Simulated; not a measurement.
# KF: a two-dimensional strain map, part 2 of 2

This session takes KF and sets out to strain the cell in the xy plane and along z independently.

DFT r2SCAN, scalar-relativistic, plane waves, PAW. Earlier steps stand in the parts before.

### 18 At p = 0.000, q = 0.015

The input, input.yaml:

```yaml
crystal:
  lattice:
    - [0.0, 2.6735, 2.7136025]
    - [2.6735, 0.0, 2.7136025]
    - [2.6735, 2.6735, 0.0]
  atoms:
    - { symbol: K, position: [0.0, 0.0, 0.0] }
    - { symbol: F, position: [0.5, 0.5, 0.5] }
basis:
  ecutwfc: 500
kpoints:
  mp_grid: { grid: [8, 8, 8] }
hamiltonian:
  xc: r2scan
scf:
  occupations: { method: gaussian, width: 0.05 }
output:
  forces: true
  stress: true
  eigenvalues: true
```

Command:

```console
$ dft run input.yaml --threads 1 --pin off --max-ram 2560MiB --backend cpu --events-out ev --progress --plain --runs-dir out
```

The log of the run (excerpt; [...] marks lines left out):

```text
[...]
SCF converged after 6 iterations
Free energy (F): -2355.186877 eV
[...]
E sigma→0 (E₀):  -2355.186877 eV
Fermi energy:    4.177008 eV
[...]
--- Forces (eV/Å), atoms counted from 1 ---
  atom   1  K     -0.00000000     0.00000000     0.00000000
  atom   2  F      0.00000000    -0.00000000     0.00000000
[...]
--- Stress (GPa, compression-positive) ---
       -0.744373       0.000000       0.000000
        0.000000      -0.744373       0.000000
        0.000000      -0.000000      -1.503370
  P = ⅓ Tr σ = -0.9974 GPa (-9.974 kbar)
--- Band table (eV; the first three rows and the last of 59) ---
  k-point 0: bands = ["-26.2864", "-18.9787", "-8.7852", "-8.7784", "-8.7784", "0.7895", "0.8101", "0.8101", "7.5436", "12.1602", "12.2445", "12.2445"]
[...]
```

Run time: 3.2 s. Hardware: 1 thread of Arm Neoverse V2, shared host; peak memory 0.39 GiB.

### 19 Point p = 0.015, q = -0.030

Changes to input.yaml since step 18:

```diff
@@ -2,5 +2,5 @@
   lattice:
-    - [0.0, 2.6735, 2.7136025]
-    - [2.6735, 0.0, 2.7136025]
-    - [2.6735, 2.6735, 0.0]
+    - [0.0, 2.7136025, 2.593295]
+    - [2.7136025, 0.0, 2.593295]
+    - [2.7136025, 2.7136025, 0.0]
   atoms:
@@ -20 +20,5 @@
   eigenvalues: true
+  write_density: true
+  write_potential: true
+  elf: true
+  volumetric_format: npy
```

Command:

```console
$ dft run input.yaml --threads 1 --pin off --max-ram 2560MiB --backend cpu --events-out ev --progress --plain --runs-dir out
```

The log of the run (excerpt; [...] marks lines left out):

```text
[...]
SCF converged after 6 iterations
Free energy (F): -2355.180680 eV
[...]
E sigma→0 (E₀):  -2355.180680 eV
Fermi energy:    4.339945 eV
[...]
--- Forces (eV/Å), atoms counted from 1 ---
  atom   1  K     -0.00000000    -0.00000000     0.00000000
  atom   2  F      0.00000000     0.00000000    -0.00000000
[...]
--- Stress (GPa, compression-positive) ---
       -1.289047       0.000000       0.000000
        0.000000      -1.289047       0.000000
        0.000000       0.000000       1.584730
  P = ⅓ Tr σ = -0.3311 GPa (-3.311 kbar)
--- Band table (eV; the first three rows and the last of 59) ---
  k-point 0: bands = ["-26.1305", "-18.8840", "-8.6187", "-8.6187", "-8.6074", "0.8833", "0.8833", "0.9605", "7.7194", "12.2910", "12.2910", "12.5451"]
[...]
```

It took 3.9 s on 1 thread of Arm Neoverse V2, shared host; peak memory 0.4 GiB.

The maps below are laid out on this run's own conventional cell (a, b, c = 3.838, 3.838, 5.187 Å).

Density in a lattice plane of the grid's cell (edges 3.84 and 5.19 Å, at 0.000 of the third edge), which holds K and F.

Values in e/Å³, 12 rows by 8 columns:
```
 3.58  2.14  0.33  0.04  0.01  0.04  0.33  2.14
 0.92  0.50  0.10  0.02  0.01  0.02  0.10  0.50
 0.16  0.11  0.04  0.01  0.01  0.01  0.04  0.11
 0.56  0.29  0.07  0.02  0.01  0.02  0.07  0.29
 5.36  1.74  0.20  0.03  0.01  0.03  0.20  1.74
13.27  4.38  0.30  0.04  0.02  0.04  0.30  4.38
 5.36  1.74  0.20  0.03  0.01  0.03  0.20  1.74
 0.56  0.29  0.07  0.02  0.01  0.02  0.07  0.29
 0.16  0.11  0.04  0.01  0.01  0.01  0.04  0.11
 0.92  0.50  0.10  0.02  0.01  0.02  0.10  0.50
 3.58  2.14  0.33  0.04  0.01  0.04  0.33  2.14
 4.02  3.26  0.53  0.05  0.02  0.05  0.53  3.26
```
Columns run along the first of these edges and rows up along the second, over one cell in 8 and 12 even steps from the bottom left corner. Atoms in the plane (fractional): K at (0.00, 0.00), F at (0.00, 0.50).

ELF in the same plane.

Values, 12 rows by 8 columns:
```
0.82 0.87 0.69 0.04 0.00 0.04 0.69 0.87
0.76 0.66 0.25 0.01 0.00 0.01 0.25 0.66
0.07 0.04 0.02 0.01 0.00 0.01 0.02 0.04
0.60 0.50 0.24 0.03 0.00 0.03 0.24 0.50
0.77 0.80 0.54 0.07 0.00 0.07 0.54 0.80
0.41 0.78 0.63 0.08 0.01 0.08 0.63 0.78
0.77 0.80 0.54 0.07 0.00 0.07 0.54 0.80
0.60 0.50 0.24 0.03 0.00 0.03 0.24 0.50
0.07 0.04 0.02 0.01 0.00 0.01 0.02 0.04
0.76 0.66 0.25 0.01 0.00 0.01 0.25 0.66
0.82 0.87 0.69 0.04 0.00 0.04 0.69 0.87
0.48 0.84 0.78 0.07 0.00 0.07 0.78 0.84
```
Columns run along the first of these edges and rows up along the second, over one cell in 8 and 12 even steps from the bottom left corner. Atoms in the plane (fractional): K at (0.00, 0.00), F at (0.00, 0.50).

Both are smooth fields of the valence electrons: close to the nuclei they are not physical.

Outside the cores ELF peaks at 0.82 in the shell around F, 0.6 Å from F.

### 20 Point p = 0.015, q = 0.000

Changes to input.yaml since step 19:

```diff
@@ -2,4 +2,4 @@
   lattice:
-    - [0.0, 2.7136025, 2.593295]
-    - [2.7136025, 0.0, 2.593295]
+    - [0.0, 2.7136025, 2.6735]
+    - [2.7136025, 0.0, 2.6735]
     - [2.7136025, 2.7136025, 0.0]
```

Command:

```console
$ dft run input.yaml --threads 1 --pin off --max-ram 2560MiB --backend cpu --events-out ev --progress --plain --runs-dir out
```

The log of the run (excerpt; [...] marks lines left out):

```text
[...]
SCF converged after 6 iterations
Free energy (F): -2355.182419 eV
[...]
E sigma→0 (E₀):  -2355.182419 eV
Fermi energy:    4.043869 eV
[...]
--- Forces (eV/Å), atoms counted from 1 ---
  atom   1  K      0.00000000     0.00000000    -0.00000000
  atom   2  F      0.00000000     0.00000000    -0.00000000
[...]
--- Stress (GPa, compression-positive) ---
       -1.676074       0.000000       0.000000
        0.000000      -1.676074       0.000000
        0.000000       0.000000      -0.939259
  P = ⅓ Tr σ = -1.4305 GPa (-14.305 kbar)
--- Band table (eV; the first three rows and the last of 59) ---
  k-point 0: bands = ["-26.4283", "-19.0694", "-8.9347", "-8.9347", "-8.9284", "0.6984", "0.6984", "0.7191", "7.3687", "12.0490", "12.0490", "12.1311"]
[...]
```

Wall time 4 s (1 thread of Arm Neoverse V2, shared host); peak memory 0.41 GiB.

The maps below are laid out on this run's own conventional cell (a, b, c = 3.838, 3.838, 5.347 Å).

Density in a lattice plane of the grid's cell (edges 3.84 and 5.35 Å, at 0.000 of the third edge), which holds K and F.

Ten even steps from '0' (0.01 e/Å³) to '9' (13.95 e/Å³):
```
222100000000000122
211000000000000011
000000000000000000
000000000000000000
000000000000000000
000000000000000000
000000000000000000
210000000000000001
652000000000000025
973100000000000137
652000000000000025
210000000000000001
000000000000000000
000000000000000000
000000000000000000
000000000000000000
000000000000000000
211000000000000011
222100000000000122
222100000000000122
```
Columns run along the first of these edges and rows up along the second, over one cell in 18 and 20 even steps from the bottom left corner. Atoms in the plane (fractional): K at (0.00, 0.00), F at (0.00, 0.50).

ELF in the same plane.

Ten even steps from '0' (0.00) to '9' (0.87):
```
789996200000269998
999985100000158999
998752000000025789
443210000000001234
000000000000000000
322110000000001122
877642100000124677
999864100000146899
789875200000257898
468985200000258986
789875200000257898
999864100000146899
877642100000124677
322110000000001122
000000000000000000
443210000000001234
998752000000025789
999985100000158999
789996200000269998
579997200000279997
```
Columns run along the first of these edges and rows up along the second, over one cell in 18 and 20 even steps from the bottom left corner. Atoms in the plane (fractional): K at (0.00, 0.00), F at (0.00, 0.50).

Both are smooth fields of the valence electrons: close to the nuclei they are not physical.

The highest ELF values outside the cores: 0.82 in the shell around F, 0.6 Å from F.

### 21 Point p = 0.015, q = 0.030

Changes to input.yaml since step 20:

```diff
@@ -2,4 +2,4 @@
   lattice:
-    - [0.0, 2.7136025, 2.6735]
-    - [2.7136025, 0.0, 2.6735]
+    - [0.0, 2.7136025, 2.753705]
+    - [2.7136025, 0.0, 2.753705]
     - [2.7136025, 2.7136025, 0.0]
@@ -20,5 +20 @@
   eigenvalues: true
-  write_density: true
-  write_potential: true
-  elf: true
-  volumetric_format: npy
```

Command:

```console
$ dft run input.yaml --threads 1 --pin off --max-ram 2560MiB --backend cpu --events-out ev --progress --plain --runs-dir out
```

The log of the run (excerpt; [...] marks lines left out):

```text
[...]
SCF converged after 6 iterations
Free energy (F): -2355.169023 eV
[...]
E sigma→0 (E₀):  -2355.169023 eV
Fermi energy:    3.777157 eV
[...]
--- Forces (eV/Å), atoms counted from 1 ---
  atom   1  K     -0.00000000     0.00000000     0.00000000
  atom   2  F      0.00000000    -0.00000000     0.00000000
[...]
--- Stress (GPa, compression-positive) ---
       -2.009844       0.000000       0.000000
        0.000000      -2.009844       0.000000
        0.000000       0.000000      -2.572591
  P = ⅓ Tr σ = -2.1974 GPa (-21.974 kbar)
--- Band table (eV; the first three rows and the last of 59) ---
  k-point 0: bands = ["-26.7065", "-19.2433", "-9.2342", "-9.2262", "-9.2262", "0.5057", "0.5224", "0.5224", "7.0316", "11.7500", "11.8296", "11.8296"]
[...]
```

Run time: 3.3 s. Hardware: 1 thread of Arm Neoverse V2, shared host; peak memory 0.4 GiB.

### 22 Point p = 0.030, q = -0.015

Changes to input.yaml since step 21:

```diff
@@ -2,5 +2,5 @@
   lattice:
-    - [0.0, 2.7136025, 2.753705]
-    - [2.7136025, 0.0, 2.753705]
-    - [2.7136025, 2.7136025, 0.0]
+    - [0.0, 2.753705, 2.6333975]
+    - [2.753705, 0.0, 2.6333975]
+    - [2.753705, 2.753705, 0.0]
   atoms:
```

Command:

```console
$ dft run input.yaml --threads 1 --pin off --max-ram 2560MiB --backend cpu --events-out ev --progress --plain --runs-dir out
```

The log of the run (excerpt; [...] marks lines left out):

```text
[...]
SCF converged after 6 iterations
Free energy (F): -2355.169744 eV
[...]
E sigma→0 (E₀):  -2355.169744 eV
Fermi energy:    3.925823 eV
[...]
--- Forces (eV/Å), atoms counted from 1 ---
  atom   1  K     -0.00000000     0.00000000     0.00000000
  atom   2  F      0.00000000    -0.00000000    -0.00000000
[...]
--- Stress (GPa, compression-positive) ---
       -2.393200       0.000000       0.000000
        0.000000      -2.393200      -0.000000
        0.000000       0.000000      -0.218152
  P = ⅓ Tr σ = -1.6682 GPa (-16.682 kbar)
--- Band table (eV; the first three rows and the last of 59) ---
  k-point 0: bands = ["-26.5567", "-19.1566", "-9.0768", "-9.0768", "-9.0599", "0.5933", "0.5933", "0.6558", "7.1958", "11.8745", "11.8745", "12.1144"]
[...]
```

Run time: 3.3 s. Hardware: 1 thread of Arm Neoverse V2, shared host; peak memory 0.4 GiB.

### 23 p = 0.030, q = 0.015

Changes to input.yaml since step 22:

```diff
@@ -2,4 +2,4 @@
   lattice:
-    - [0.0, 2.753705, 2.6333975]
-    - [2.753705, 0.0, 2.6333975]
+    - [0.0, 2.753705, 2.7136025]
+    - [2.753705, 0.0, 2.7136025]
     - [2.753705, 2.753705, 0.0]
@@ -20 +20,5 @@
   eigenvalues: true
+  write_density: true
+  write_potential: true
+  elf: true
+  volumetric_format: npy
```

Command:

```console
$ dft run input.yaml --threads 1 --pin off --max-ram 2560MiB --backend cpu --events-out ev --progress --plain --runs-dir out
```

The log of the run (excerpt; [...] marks lines left out):

```text
Warning: RAYON_NUM_THREADS=1 ignored (pool sized by the plan → 1); use --threads N
[...]
[... 4 set-up lines as earlier in the session ...]
[...]
Crystal: 2 atoms, lattice volume = 41.154 Å³
[...]
  atom   1  K      0.00000000     0.00000000     0.00000000
  atom   2  F      0.00000000    -0.00000000    -0.00000000
[...]
--- Stress (GPa, compression-positive) ---
       -2.715428       0.000000      -0.000000
        0.000000      -2.715428      -0.000000
       -0.000000      -0.000000      -2.171013
  P = ⅓ Tr σ = -2.5340 GPa (-25.340 kbar)
--- Band table (eV; the first three rows and the last of 59) ---
  k-point 0: bands = ["-26.8427", "-19.3267", "-9.3759", "-9.3759", "-9.3683", "0.4208", "0.4208", "0.4374", "6.8692", "11.6440", "11.6440", "11.7216"]
[...]
```

Run time: 4.1 s. Hardware: 1 thread of Arm Neoverse V2, shared host; peak memory 0.41 GiB.

The maps below are laid out on this run's own conventional cell (a, b, c = 3.894, 3.894, 5.427 Å).

Density in a lattice plane of the grid's cell (edges 3.89 and 5.43 Å, at 0.000 of the third edge), which holds K and F.

Ten even steps from '0' (0.01 e/Å³) to '9' (13.94 e/Å³):
```
222100000000000122
211000000000000011
000000000000000000
000000000000000000
000000000000000000
000000000000000000
000000000000000000
210000000000000001
652000000000000025
973100000000000137
652000000000000025
210000000000000001
000000000000000000
000000000000000000
000000000000000000
000000000000000000
000000000000000000
211000000000000011
222100000000000122
222100000000000122
```
Columns run along the first of these edges and rows up along the second, over one cell in 18 and 20 even steps from the bottom left corner. Atoms in the plane (fractional): K at (0.00, 0.00), F at (0.00, 0.50).

ELF in the same plane.

Ten even steps from '0' (0.00) to '9' (0.87):
```
889996200000269998
999984100000148999
998752000000025789
443210000000001234
000000000000000000
322110000000001122
877542100000124577
999864100000146899
789875200000257898
468975200000257986
789875200000257898
999864100000146899
877542100000124577
322110000000001122
000000000000000000
443210000000001234
998752000000025789
999984100000148999
889996200000269998
579997200000279997
```
Columns run along the first of these edges and rows up along the second, over one cell in 18 and 20 even steps from the bottom left corner. Atoms in the plane (fractional): K at (0.00, 0.00), F at (0.00, 0.50).

Both are smooth fields of the valence electrons: close to the nuclei they are not physical.

Outside the cores ELF peaks at 0.82 in the shell around F, 0.6 Å from F.

### 24 At p = -0.015, q = -0.015

The input, input.yaml:

```yaml
crystal:
  lattice:
    - [0.0, 2.6333975, 2.6333975]
    - [2.6333975, 0.0, 2.6333975]
    - [2.6333975, 2.6333975, 0.0]
  atoms:
    - { symbol: K, position: [0.0, 0.0, 0.0] }
    - { symbol: F, position: [0.5, 0.5, 0.5] }
basis:
  ecutwfc: 500
kpoints:
  mp_grid: { grid: [8, 8, 8] }
hamiltonian:
  xc: r2scan
scf:
  occupations: { method: gaussian, width: 0.05 }
output:
  forces: true
  stress: true
  eigenvalues: true
```

Command:

```console
$ dft run input.yaml --threads 1 --pin off --max-ram 2560MiB --backend cpu --events-out ev --progress --plain --runs-dir out
```

The log of the run (excerpt; [...] marks lines left out):

```text
[...]
SCF converged after 6 iterations
Free energy (F): -2355.188058 eV
[...]
E sigma→0 (E₀):  -2355.188058 eV
Fermi energy:    4.755790 eV
[...]
--- Forces (eV/Å), atoms counted from 1 ---
  atom   1  K     -0.00000000     0.00000000     0.00000000
  atom   2  F      0.00000000     0.00000000     0.00000000
[...]
--- Stress (GPa, compression-positive) ---
        1.106256       0.000000       0.000000
        0.000000       1.106256      -0.000000
       -0.000000       0.000000       1.106256
  P = ⅓ Tr σ = 1.1063 GPa (11.063 kbar)
--- Band table (eV; the first three rows and the last of 29) ---
  k-point 0: bands = ["-25.7002", "-18.5898", "-8.1474", "-8.1474", "-8.1474", "1.2212", "1.2212", "1.2212", "8.2900", "12.7990", "12.7990", "12.7990"]
[...]
```

Run time: 1.9 s. Hardware: 1 thread of Arm Neoverse V2, shared host; peak memory 0.36 GiB.

### 25 Point p = -0.015, q = 0.015

Changes to input.yaml since step 24:

```diff
@@ -2,4 +2,4 @@
   lattice:
-    - [0.0, 2.6333975, 2.6333975]
-    - [2.6333975, 0.0, 2.6333975]
+    - [0.0, 2.6333975, 2.7136025]
+    - [2.6333975, 0.0, 2.7136025]
     - [2.6333975, 2.6333975, 0.0]
```

Command:

```console
$ dft run input.yaml --threads 1 --pin off --max-ram 2560MiB --backend cpu --events-out ev --progress --plain --runs-dir out
```

The log of the run (excerpt; [...] marks lines left out):

```text
[...]
SCF converged after 6 iterations
Free energy (F): -2355.187424 eV
[...]
E sigma→0 (E₀):  -2355.187424 eV
Fermi energy:    4.465025 eV
[...]
--- Forces (eV/Å), atoms counted from 1 ---
  atom   1  K     -0.00000000    -0.00000000     0.00000000
  atom   2  F      0.00000000     0.00000000     0.00000000
[...]
--- Stress (GPa, compression-positive) ---
        0.648319       0.000000       0.000000
        0.000000       0.648319       0.000000
        0.000000      -0.000000      -1.131508
  P = ⅓ Tr σ = 0.0550 GPa (0.550 kbar)
--- Band table (eV; the first three rows and the last of 59) ---
  k-point 0: bands = ["-25.9922", "-18.7890", "-8.4731", "-8.4604", "-8.4604", "0.9783", "1.0244", "1.0244", "7.9054", "12.3927", "12.5686", "12.5686"]
[...]
```

It took 3.2 s on 1 thread of Arm Neoverse V2, shared host; peak memory 0.39 GiB.

### 26 At p = 0.015, q = -0.015

Changes to input.yaml since step 25:

```diff
@@ -2,5 +2,5 @@
   lattice:
-    - [0.0, 2.6333975, 2.7136025]
-    - [2.6333975, 0.0, 2.7136025]
-    - [2.6333975, 2.6333975, 0.0]
+    - [0.0, 2.7136025, 2.6333975]
+    - [2.7136025, 0.0, 2.6333975]
+    - [2.7136025, 2.7136025, 0.0]
   atoms:
```

Command:

```console
$ dft run input.yaml --threads 1 --pin off --max-ram 2560MiB --backend cpu --events-out ev --progress --plain --runs-dir out
```

The log of the run (excerpt; [...] marks lines left out):

```text
[...]
SCF converged after 6 iterations
Free energy (F): -2355.183874 eV
[...]
E sigma→0 (E₀):  -2355.183874 eV
Fermi energy:    4.189095 eV
[...]
--- Forces (eV/Å), atoms counted from 1 ---
  atom   1  K     -0.00000000     0.00000000    -0.00000000
  atom   2  F      0.00000000     0.00000000     0.00000000
[...]
--- Stress (GPa, compression-positive) ---
       -1.489668       0.000000       0.000000
        0.000000      -1.489668      -0.000000
        0.000000       0.000000       0.191904
  P = ⅓ Tr σ = -0.9291 GPa (-9.291 kbar)
--- Band table (eV; the first three rows and the last of 59) ---
  k-point 0: bands = ["-26.2819", "-18.9783", "-8.7799", "-8.7799", "-8.7697", "0.7897", "0.7897", "0.8357", "7.5424", "12.1670", "12.1670", "12.3338"]
[...]
```

Run time: 3.2 s. Hardware: 1 thread of Arm Neoverse V2, shared host; peak memory 0.39 GiB.

### 27 Point p = 0.015, q = 0.015

Changes to input.yaml since step 26:

```diff
@@ -2,4 +2,4 @@
   lattice:
-    - [0.0, 2.7136025, 2.6333975]
-    - [2.7136025, 0.0, 2.6333975]
+    - [0.0, 2.7136025, 2.7136025]
+    - [2.7136025, 0.0, 2.7136025]
     - [2.7136025, 2.7136025, 0.0]
```

Command:

```console
$ dft run input.yaml --threads 1 --pin off --max-ram 2560MiB --backend cpu --events-out ev --progress --plain --runs-dir out
```

The log of the run (excerpt; [...] marks lines left out):

```text
[...]
SCF converged after 6 iterations
Free energy (F): -2355.177213 eV
[...]
E sigma→0 (E₀):  -2355.177213 eV
Fermi energy:    3.904062 eV
[...]
--- Forces (eV/Å), atoms counted from 1 ---
  atom   1  K     -0.00000000     0.00000000     0.00000000
  atom   2  F      0.00000000    -0.00000000     0.00000000
[...]
--- Stress (GPa, compression-positive) ---
       -1.849079      -0.000000      -0.000000
       -0.000000      -1.849079       0.000000
        0.000000       0.000000      -1.849079
  P = ⅓ Tr σ = -1.8491 GPa (-18.491 kbar)
--- Band table (eV; the first three rows and the last of 29) ---
  k-point 0: bands = ["-26.5697", "-19.1577", "-9.0833", "-9.0833", "-9.0833", "0.6093", "0.6093", "0.6093", "7.1984", "11.9366", "11.9366", "11.9366"]
[...]
```

It took 2 s on 1 thread of Arm Neoverse V2, shared host; peak memory 0.37 GiB.

### 28 All points together

Energy above the undisturbed cell in meV/atom; points alike by symmetry are filled in, and a dash was not computed:

```csv
p \ q,-0.030,-0.015,0.000,0.015,0.030
-0.030,12.1,8.1,6.5,6.9,8.8
-0.015,4.5,1.3,0.5,1.6,4.3
0.000,2.4,0.0,0.0,1.9,5.3
0.015,5.0,3.4,4.1,6.7,10.8
0.030,11.2,10.4,11.9,15.2,20.0
```

Pressure in GPa:

```csv
p \ q,-0.030,-0.015,0.000,0.015,0.030
-0.030,3.2,2.5,1.9,1.3,0.9
-0.015,1.8,1.1,0.5,0.1,-0.3
0.000,0.6,0.0,-0.5,-1.0,-1.4
0.015,-0.3,-0.9,-1.4,-1.8,-2.2
0.030,-1.1,-1.7,-2.1,-2.5,-2.9
```

Gap on the mesh in eV:

```csv
p \ q,-0.030,-0.015,0.000,0.015,0.030
-0.030,7.34,7.23,7.13,7.03,6.93
-0.015,7.13,7.07,6.97,6.88,6.79
0.000,6.94,6.88,6.82,6.73,6.65
0.015,6.76,6.71,6.65,6.59,6.51
0.030,6.59,6.54,6.49,6.43,6.37
```

### 29 Outcome

What follows sums up all 2 parts.

```
                         quantity                                     value
                    highest point  20.0 meV/atom at (p, q) = (0.030, 0.030)
lowest point away from the origin           0.0 meV/atom at (0.000, -0.015)
```

No computed point lies below the origin. At |p| = |q| = 0.030, points where p and q have the same sign cost 16.1 meV/atom on average, those of opposite sign 10.0: stretching in the plane is cheaper with a contraction along z. The gap on the mesh runs from 6.37 to 7.34 eV over the map.
